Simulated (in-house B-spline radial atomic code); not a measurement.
# Pu⁹⁺: ionisation energy by several methods

The task here is to estimate one member of a computed series from the others.

The numbers are computed with in-house B-spline radial atomic code version 1 (scalar-relativistic (X2C), several functionals, spin-polarised, exact exchange averaged over the configuration; spherical all-electron atom at the radial basis limit), except any that are marked as measured or tabulated.

## The atom as given

- element: plutonium (Z = 94)
- charge: +9
- electrons: 85
- configuration: [Xe] 4f14 5d10 5f3 6s2 6p2
- nucleus: Fermi, rms radius 5.895 fm

Outer shells as boxes (Hund's rule):

[Xe] 4f14 5d10 5f3 6s2 6p2
```
[Xe] core
4f [↑↓][↑↓][↑↓][↑↓][↑↓][↑↓][↑↓]
5d [↑↓][↑↓][↑↓][↑↓][↑↓]
5f [↑ ][↑ ][↑ ][  ][  ][  ][  ]
6s [↑↓]
6p [↑ ][↑ ][  ]
```

Where spins are not typed, each open shell is filled with up spins first.

The first run:

Input settings:

```ini
Z = 94
electrons = 85.0
configuration = [Xe] 4f14 5d10 5f3 6s2 6p2
hamiltonian = x2c
method = camb3lyp
spin_polarised = True
nucleus = fermi
rms_radius = 5.8948
mass_number = 244
atomic_mass = 244.064204401
speed_of_light = 137.035999084
exact_exchange = averaged over the configuration
```

Run with:

```bash
> python run_scf.py task.json out
```

task.json lists these runs, among others, and the program works through them in turn.

Among the steps run: CAM-B3LYP, a range-separated hybrid; BHandHLYP, a global hybrid; TPSSh, a global hybrid; B3LYP, a global hybrid; HSE06, a range-separated hybrid; LC-ωPBE, a range-separated hybrid.

One of the session's tables, all rows but one given; the rest of the session is left out.

```
   method  ΔSCF (eV)
BHandHLYP     131.25
    TPSSh          ?
    B3LYP     131.77
CAM-B3LYP     131.68
    HSE06     131.85
  LC-ωPBE     132.01
```

Q: Estimate the row for TPSSh from the others.

The run gave: ΔSCF (eV): 131.89. In the column «ΔSCF (eV)» it lies between HSE06 (131.85) and LC-ωPBE (132.01).

Cost: 6 timed runs behind this took 1.2 to 5.1 s of wall time each (median 2.6 s), on one thread (processor not recorded).
